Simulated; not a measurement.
Run this with the program through its Python package and show what comes out.

The script, `run_xc.py`:
```python
import warnings

import dft as az


def main() -> None:
    warnings.simplefilter("ignore", az.DeckWarning)

    lattice = az.Lattice.of(
        [4.051674, 0.0, 0.0],
        [-2.025837, 3.508853, 0.0],
        [0.0, 0.0, 5.58938],
    )
    sites = [
        ("Sr", [0.0, 0.0, 0.0]),
        ("Mg", [2 / 3, 1 / 3, 0.5]),
    ]
    xtal = az.Crystal(lattice=lattice)
    for symbol, position in sites:
        xtal = xtal.atom(symbol, position)

    calculation = (
        xtal.calculation()
        .kpoints(7, 7, 4)
        .occupations("Fermi-Dirac", width=0.1)
        .basis(470)
        .forces()
        .stress()
    )

    rows = []
    for value in ["blyp", "r2scan", "pbe"]:
        r = calculation.functional(value).run(threads=1, backend="cpu").report
        rows.append((value, r["free_energy_ev"] / len(r["lattice"]["sites"]), r["n_iterations"], sum(r["stress_gpa"][i][i] for i in range(3)) / 3, max(abs(f) for row in r["forces_ev_ang"] for f in row), r["n_kpoints"]))

    print("  functional   F/atom (eV)    iterations       P (GPa)  max force (eV/A)      k-points")
    for row in rows:
        print(f"{str(row[0]):>12s}  {row[1]:12.5f}  {row[2]:12d}  {row[3]:12.3f}  {row[4]:16.4f}  {row[5]:12d}")


if __name__ == "__main__":
    main()
```

```console
$ python run_xc.py
  functional   F/atom (eV)    iterations       P (GPa)  max force (eV/A)      k-points
        blyp   -2741.64338             7         0.841            0.0000            24
      r2scan   -2740.60535             8         0.224            0.0000            24
         pbe   -2733.90256             7         0.063            0.0000            24
```

The cutoff lies under the one recommended for these potentials in some of the runs. Under the recommended cutoff a pressure can be off by several GPa, even in sign. BLYP can be off by several per cent in the lattices of metals, and by several GPa in the pressure at a fixed cell. For a metal this k-point mesh is coarse: on a finer one energies can move by several to tens of meV an atom and pressures by half a GPa or more, differences at one mesh by less. Forces vanish by symmetry here and test nothing. Pressure is positive in compression. This cell is a computed structure, which may not be the phase found in nature. Total energies of different functionals can't be compared; pressures, moments and gaps at this one structure can. The script silences the warnings on its input, which a real study should read.

(Lines on the test bed's own set-up are left out of the output.)

Cost: 4 timed runs behind this (inputs of 2 atoms) took 3.1 to 15 s of wall time each, on one thread (processor not recorded). The program was a development build.
